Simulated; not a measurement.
# O on YIn (100), part 2 of 4

Aim: for YIn, cut and relax a (100) slab, then compare the adsorption sites of O.

DFT r2SCAN, scalar-relativistic, plane waves, PAW. Earlier steps stand in the parts before.

## 4. Start: O, top (In)

input.yaml reads:

```yaml
crystal:
  lattice:
    - [3.7551534845, 0.0, 0.0]
    - [0.0, 3.7551534845, 0.0]
    - [0.0, 0.0, 24.6327302268]
  atoms:
    - { symbol: "Y", position: [0.5, 0.5, 0.3450693415] }
    - { symbol: In, position: [0.0, 0.0, 0.4212921851] }
    - { symbol: "Y", position: [0.5, 0.5, 0.5003756676] }
    - { symbol: In, position: [0.0, 0.0, 0.5695491888] }
    - { symbol: O, position: [0.0, 0.0, 0.6539896865] }
basis:
  ecutwfc: 500
kpoints:
  mp_grid: { grid: [8, 8, 1] }
hamiltonian:
  xc: r2scan
scf:
  occupations: { method: gaussian, width: 0.1 }
output:
  forces: true
  eigenvalues: true
relax:
  adjacent_minimum: "off"
  f_tol: 0.03
  max_steps: 70
  constraints: [{ sites: [0, 1] }]
efield:
  axis: 3
  dipole_correction: true
```

What it wrote:

```text
Warning: RAYON_NUM_THREADS=1 ignored (pool sized by the plan → 1); use --threads N
Engine: dft, aarch64-unknown-linux-gnu
Pseudopotentials: kind: paw
Pseudopotential: Y, paw, valence charge 11, recommended cutoff 500 eV (meta_gga), Y.paw
Pseudopotential: In, paw, valence charge 13, recommended cutoff 500 eV (meta_gga), In.paw
Pseudopotential: O, paw, valence charge 6, recommended cutoff 500 eV (meta_gga), O.paw
Functional definition: r2SCAN
  parameter k0 = 0.174
  parameter k1 = 0.065
  parameter a1 = 4.9479
  exchange = r2scan_x(k0 = k0, k1 = k1, a1 = a1)
  correlation = r2scan_c
Crystal: 5 atoms, lattice volume = 347.351 Å³
Basis set: ecut = 500 eV, 8793 PW (Γ), exchange–correlation on 120×120×720 points (64 copies of the dense FFT grid, shifted against one another)
Bands: 33, of which v1, the nominal top of the filled ones, is band 27 counted from 1 (26 counted from 0)
Symmetry: 8 space group operations
Space group: P4mm (ITA 99), of the structure as read, at distance tolerance 7.0e-5 Å
k-points: 15 of 64
Non-local potential: Y, projectors of the file, l = 0: 3, l = 1: 2, l = 2: 2, l = 3: 1
Non-local potential: In, projectors of the file, l = 0: 2, l = 1: 2, l = 2: 2, l = 3: 2
Non-local potential: O, projectors of the file, l = 0: 2, l = 1: 2, l = 2: 1
PAW form: soft (Blöchl's): semilocal exchange-correlation on the pseudo side does not see the compensation charge
PAW frozen core: Y, regenerated for the run's functional (the file was generated under x = pbe(κ = 0.804, μ = 0.2195149727645171), c = pbe(β = 0.06672455060314922))
PAW frozen core: In, regenerated for the run's functional (the file was generated under x = pbe(κ = 0.804, μ = 0.2195149727645171), c = pbe(β = 0.06672455060314922))
PAW frozen core: O, regenerated for the run's functional (the file was generated under x = pbe(κ = 0.804, μ = 0.2195149727645171), c = pbe(β = 0.06672455060314922))
PAW one-centre angular grid: Y, 590 points (default); XC on 160 Gauss nodes
PAW one-centre angular grid: In, 590 points (default); XC on 289 of its mesh's 2783 points in the sphere
PAW one-centre angular grid: O, 302 points (default); XC on 160 Gauss nodes
Initial density: superposition of atomic densities (neutral atoms: chi_scale 0, normalization atom), corrected by the library's trained network
Initial wavefunctions: pseudopotential atomic-orbital guess
Functional: x = r2scan, c = r2scan; τ floored in thin density (d = 2e-4 eV/Å³)
SCF iter   1: F=—  HF=-19507.984257 eV  |F-HF|=—  |Δ(HF+E_count)|=         —  Δρ=3.14e-2  dr2=2.62e1  dr2_τ=2.20e-1  ethr=1.77e-3  p=-0.558 e·Å  D=-2.91e-1 V/Å  ΔV_dip=7.16 eV  dr2_dipole=1.38e1  V_vac-E_F(+/−)=9.83/2.67 eV  ⟨swp⟩=8.7  Hψ=2449  notcnv=0
efield: sawtooth ramp at fractional position 0.9495 (placed from the atoms, in the widest stretch of the axis that holds none; the zero of the levels goes with the place), width 0.1000; the density the first Hamiltonian is built on has a dipole p = -0.558 e·Å; the dipole correction subtracts the counter field D = -2.91e-1 V/Å, which shifts the + side's vacuum level by +7.16 eV against the − side's; the planar-averaged density in the ramp window peaks in size at 4.9e-5 e/Å³
preconditioner: auto → LDOS  [metal: Δε(μ)=0.024 eV  Ē_g=10.689 eV  σ=0.100 eV  W_gap=0.13  n_scr=50 (ndim 8)  ℏωp=12.3 eV  f_vac=0.570  D(μ)=11.02/eV (n_scr^D=82)  β→1.0]
SCF iter   2: F=—  HF=-19507.750252 eV  |F-HF|=—  |Δ(HF+E_count)|=   2.34e-1  Δρ=6.58e-3  dr2=1.02e0  dr2_τ=4.65e-1  ethr=1.77e-3  p=-0.475 e·Å  D=-2.48e-1 V/Å  ΔV_dip=6.10 eV  dr2_dipole=5.20e-1  V_vac-E_F(+/−)=9.36/3.26 eV  ⟨swp⟩=3.0  Hψ=1023  notcnv=0
SCF iter   3: F=—  HF=-19507.866231 eV  |F-HF|=—  |Δ(HF+E_count)|=   1.16e-1  Δρ=1.84e-3  dr2=5.38e-2  dr2_τ=2.36e-3  ethr=1.77e-3  p=-0.478 e·Å  D=-2.49e-1 V/Å  ΔV_dip=6.14 eV  dr2_dipole=2.41e-4  V_vac-E_F(+/−)=9.33/3.20 eV  ⟨swp⟩=2.0  Hψ=563  notcnv=0
SCF iter   4: F=—  HF=-19507.865587 eV  |F-HF|=—  |Δ(HF+E_count)|=   6.44e-4  Δρ=8.10e-4  dr2=1.11e-2  dr2_τ=1.15e-4  ethr=9.96e-5  p=-0.475 e·Å  D=-2.47e-1 V/Å  ΔV_dip=6.09 eV  dr2_dipole=3.45e-5  V_vac-E_F(+/−)=9.34/3.25 eV  ⟨swp⟩=2.0  Hψ=636  notcnv=0
SCF iter   5: F=—  HF=-19507.867394 eV  |F-HF|=—  |Δ(HF+E_count)|=   1.81e-3  Δρ=5.51e-4  dr2=3.63e-3  dr2_τ=2.31e-4  ethr=2.06e-5  p=-0.466 e·Å  D=-2.43e-1 V/Å  ΔV_dip=5.98 eV  dr2_dipole=1.97e-3  V_vac-E_F(+/−)=9.31/3.33 eV  ⟨swp⟩=2.0  Hψ=787  notcnv=0
SCF iter   6: F=—  HF=-19507.868270 eV  |F-HF|=—  |Δ(HF+E_count)|=   8.76e-4  Δρ=3.20e-4  dr2=1.73e-3  dr2_τ=1.58e-5  ethr=6.72e-6  p=-0.463 e·Å  D=-2.41e-1 V/Å  ΔV_dip=5.94 eV  dr2_dipole=1.03e-3  V_vac-E_F(+/−)=9.30/3.37 eV  ⟨swp⟩=2.0  Hψ=703  notcnv=0
SCF iter   7: F=—  HF=-19507.868449 eV  |F-HF|=—  |Δ(HF+E_count)|=   1.79e-4  Δρ=1.49e-4  dr2=2.31e-4  dr2_τ=4.17e-6  ethr=3.20e-6  p=-0.459 e·Å  D=-2.39e-1 V/Å  ΔV_dip=5.89 eV  dr2_dipole=9.66e-5  V_vac-E_F(+/−)=9.30/3.41 eV  ⟨swp⟩=1.3  Hψ=512  notcnv=0
SCF iter   8: F=—  HF=-19507.868514 eV  |F-HF|=—  |Δ(HF+E_count)|=   6.45e-5  Δρ=5.15e-5  dr2=8.65e-5  dr2_τ=5.91e-7  ethr=4.28e-7  p=-0.457 e·Å  D=-2.38e-1 V/Å  ΔV_dip=5.87 eV  dr2_dipole=3.07e-5  V_vac-E_F(+/−)=9.30/3.44 eV  ⟨swp⟩=2.5  Hψ=813  notcnv=0
SCF iter   9: F=—  HF=-19507.868531 eV  |F-HF|=—  |Δ(HF+E_count)|=   1.70e-5  Δρ=3.82e-5  dr2=4.58e-5  dr2_τ=1.77e-7  ethr=1.60e-7  p=-0.457 e·Å  D=-2.38e-1 V/Å  ΔV_dip=5.86 eV  dr2_dipole=1.81e-5  V_vac-E_F(+/−)=9.30/3.44 eV  ⟨swp⟩=1.7  Hψ=537  notcnv=0
SCF iter  10: F=-19507.868531 eV  HF=-19507.868533 eV  |F-HF|=1.73e-6  |Δ(HF+E_count)|=   2.50e-6  Δρ=9.39e-6  dr2=2.06e-6  dr2_τ=1.78e-8  ethr=4.17e-8  p=-0.456 e·Å  D=-2.38e-1 V/Å  ΔV_dip=5.86 eV  dr2_dipole=4.58e-7  V_vac-E_F(+/−)=9.30/3.45 eV  ⟨swp⟩=6.3  Hψ=2171  notcnv=0
SCF 1 converged in 10 iterations: F = -19507.868531 eV  dr2 = 2.06e-6
relax step   1: F+E_penalty+E_count = -19507.86853133 eV  Δ(F+E_penalty+E_count) = +0.000e0 eV  max|allowed force component| = 3.472e0 eV/Å  Δτ_max = 0.0000 Å  (10 SCF iters, dr2 threshold 2.25e-5 eV, accepted)
[... 12 lines left out ...]
relax step   2: F+E_penalty+E_count = -19508.29344355 eV  Δ(F+E_penalty+E_count) = -4.249e-1 eV  max|allowed force component| = 1.491e-1 eV/Å  Δτ_max = 0.1992 Å  (7 SCF iters, dr2 threshold 1.00e-4 eV, accepted)
[... 12 lines left out ...]
relax step   3: F+E_penalty+E_count = -19508.31019623 eV  Δ(F+E_penalty+E_count) = -1.675e-2 eV  max|allowed force component| = 3.971e-2 eV/Å  Δτ_max = 0.1544 Å  (8 SCF iters, dr2 threshold 1.39e-6 eV, accepted)
[... 11 lines left out ...]
relax step   4: F+E_penalty+E_count = -19508.31060782 eV  Δ(F+E_penalty+E_count) = -4.116e-4 eV  max|allowed force component| = 2.581e-2 eV/Å  Δτ_max = 0.0287 Å  (8 SCF iters, accepted)
iter 1 solved again at ethr=9.56e-11 eV; its pass at ethr=3.10e-3 eV (dr2=5.16e-8 eV) is discarded
SCF iter   1: F=—  HF=-19508.310608 eV  |F-HF|=—  |Δ(HF+E_count)|=         —  Δρ=2.36e-6  dr2=5.21e-8  dr2_τ=2.09e-9  ethr=9.56e-11  p=-0.449 e·Å  D=-2.34e-1 V/Å  ΔV_dip=5.76 eV  dr2_dipole=1.57e-8  V_vac-E_F(+/−)=9.31/3.55 eV  ⟨swp⟩=1.5  Hψ=2244  notcnv=0
efield: sawtooth ramp at fractional position 0.9495 (kept from the solve that this one continues, or follows in the run), width 0.1000; the density the first Hamiltonian is built on has a dipole p = -0.449 e·Å; the dipole correction subtracts the counter field D = -2.34e-1 V/Å, which shifts the + side's vacuum level by +5.76 eV against the − side's; the planar-averaged density in the ramp window peaks in size at 5.4e-6 e/Å³
preconditioner: auto → LDOS  [metal: Δε(μ)=0.030 eV  Ē_g=10.604 eV  σ=0.100 eV  W_gap=0.17  n_scr=50 (ndim 8)  ℏωp=12.3 eV  f_vac=0.556  D(μ)=9.55/eV (n_scr^D=60)  β→1.0]
SCF iter   2: F=-19508.310608 eV  HF=-19508.310608 eV  |F-HF|=3.23e-8  |Δ(HF+E_count)|=   2.21e-8  Δρ=1.46e-6  dr2=3.62e-8  dr2_τ=3.87e-10  ethr=9.56e-11  p=-0.449 e·Å  D=-2.34e-1 V/Å  ΔV_dip=5.76 eV  dr2_dipole=1.88e-8  V_vac-E_F(+/−)=9.31/3.55 eV  ⟨swp⟩=4.7  Hψ=1497  notcnv=0
SCF 5 converged in 2 iterations: F = -19508.310608 eV  dr2 = 3.62e-8
SCF converged after 2 iterations
Free energy (F): -19508.310608 eV
Harris-Foulkes:  -19508.310608 eV  (|F-HF|=3.23e-8)
Internal energy: -19508.262870 eV  (E = F + TS)
E sigma→0 (E₀):  -19508.286739 eV
Entropy (-TS):   -0.047738 eV (-9.548 meV/atom)
Fermi energy:    -0.723809 eV
Dipole field:    D = -0.234120 V/Å  (p = -0.449411 e·Å, saw-weighted, corrected)
Work function:   Φ+ = 9.3149 eV   Φ− = 3.5479 eV
Levels:          The Fermi level and band energies are counted from a zero that moves with the ramp; work functions are not
--- Per-component energies (eV) ---
  E_band       = -876.607912
  E_kinetic    = 1260.310828
  E_local      = -34911.997180  (includes V_loc(G=0)·N_el)
  E_nonlocal   = 880.394596
  E_hartree    = 16682.380479
  E_xc         = -806.603289
  E_vxc        = -758.638961  (∫ρ·V_xc dr)
  E_paw        = -14207.704153  (= ΣΔE_a)
  E_vpaw       = -755.523326  (= ΣTr[D̂ρ^β])
  E_aug_tail   = 0.000956  (compensation charges beyond the density's cutoff)
  E_vtau       = 47.395295  (kinetic-family band-sum trace: ∫τ·v_τ [+ j·A + Jᵃ·Aᵃ] dr)
  E_efield     = 0.052608  (sawtooth field / dipole correction)
  E_vefield    = -3.297872  (∫n·V_field dr)
  E_ewald      = 11593.311041
  E_core_change = 1.591244  (= ΣΔE_core)
  E_smearing   = -0.047738  (= −TS)
  E_closure    = 0.000000  (closes the sum)
  Σ components = -19508.310608   (vs F -19508.310608, Δ=0.00e0)
--- Forces (eV/Å), atoms counted from 1 ---
  atom   1  Y      0.00000000     0.00000000     0.35739012
  atom   2  In     0.00000000     0.00000000    -0.35840095
  atom   3  Y      0.00000000     0.00000000     0.00667088
  atom   4  In    -0.00000000     0.00000000     0.02008480
  atom   5  O      0.00000000     0.00000000    -0.02580537
  max |Σ_I F_I| component: 6.05e-5 eV/Å
--- Band table (eV; the first three rows and the last of 15) ---
  k-point 0: bands = ["-46.1664", "-45.7107", "-25.5823", "-25.3137", "-25.3137", "-25.0833", "-24.9064", "-24.9064", "-18.4895", "-15.6870", "-15.5867", "-15.5852", "-15.5753", "-15.5753", "-15.1462", "-15.0342", "-14.9156", "-14.9156", "-14.2295", "-8.4733", "-6.6885", "-4.0604", "-2.3767", "-1.1575", "-1.1575", "-1.0730", "-0.8332", "-0.8052", "-0.5151", "0.4669", "0.4669", "1.9134", "1.9134"]
[... 3 lines left out ...]
--- Relaxed structure (4 steps of the walk, 4 accepted, 0 SCFs on fresh bases) ---
  F+E_penalty+E_count = -19508.31060782 eV   max|allowed force component| = 2.581e-2 eV/Å
  atoms:
    - { symbol: Y, position: [0.5, 0.5, 0.3450693415] }
    - { symbol: In, position: [0.0, 0.0, 0.42129218509999994] }
    - { symbol: Y, position: [0.5, 0.5, 0.5036077497312778] }
    - { symbol: In, position: [2.4041085541719804e-36, 0.0, 0.5849801904662321] }
    - { symbol: O, position: [2.884930265006376e-35, 0.0, 0.6612514071223201] }
```

It took 2.6 min on 1 thread of an Arm CPU, shared host; peak memory 1.2 GiB.

The steps of the relaxation:

| step | energy from step 1 (eV/cell) | largest force component (eV/Å) |
| --- | --- | --- |
| 1 | 0.0000 | 3.4718 |
| 2 | -0.4249 | 0.1491 |
| 3 | -0.4417 | 0.0397 |
| 4 | -0.4421 | 0.0258 |

Step 1 is the start.

From the log: work function 9.31 eV (top face), 3.55 eV (bottom face); dipole along +c -0.449 e·Å per cell.

Plane-averaged electrostatic potential energy of an electron across the slab, counted from the Fermi level:

(z (Å), V (eV)): (2.74, 3.55), (3.01, 3.55), (3.56, 3.54), (3.83, 3.54), (4.38, 3.53), (4.65, 3.51), (5.20, 3.44), (5.47, 3.37), (6.02, 3.07), (6.30, 2.78), (6.57, 2.35), (7.12, 0.73), (7.39, -0.69), (7.94, -6.79), (8.21, -9.70), (8.76, -9.80), (9.03, -7.16), (9.58, -3.71), (9.85, -5.35), (10.40, -7.08), (10.67, -6.33), (10.95, -4.54), (11.50, -2.87), (11.77, -5.73), (12.32, -10.59), (12.59, -10.18), (13.14, -4.46), (13.41, -2.47), (13.96, -5.49), (14.23, -6.73), (14.51, -6.55), (15.05, -1.37), (15.33, 2.43), (15.87, 3.92), (16.15, 3.11), (16.70, 5.89), (16.97, 8.28), (17.52, 9.20), (17.79, 9.28), (18.34, 9.31), (18.61, 9.31), (18.89, 9.31), (19.43, 9.31), (19.71, 9.31), (20.25, 9.31), (20.53, 9.31), (21.07, 9.31), (21.35, 9.31), (21.90, 9.31), (22.17, 9.31)

(Part 2 of 4 ends here.)
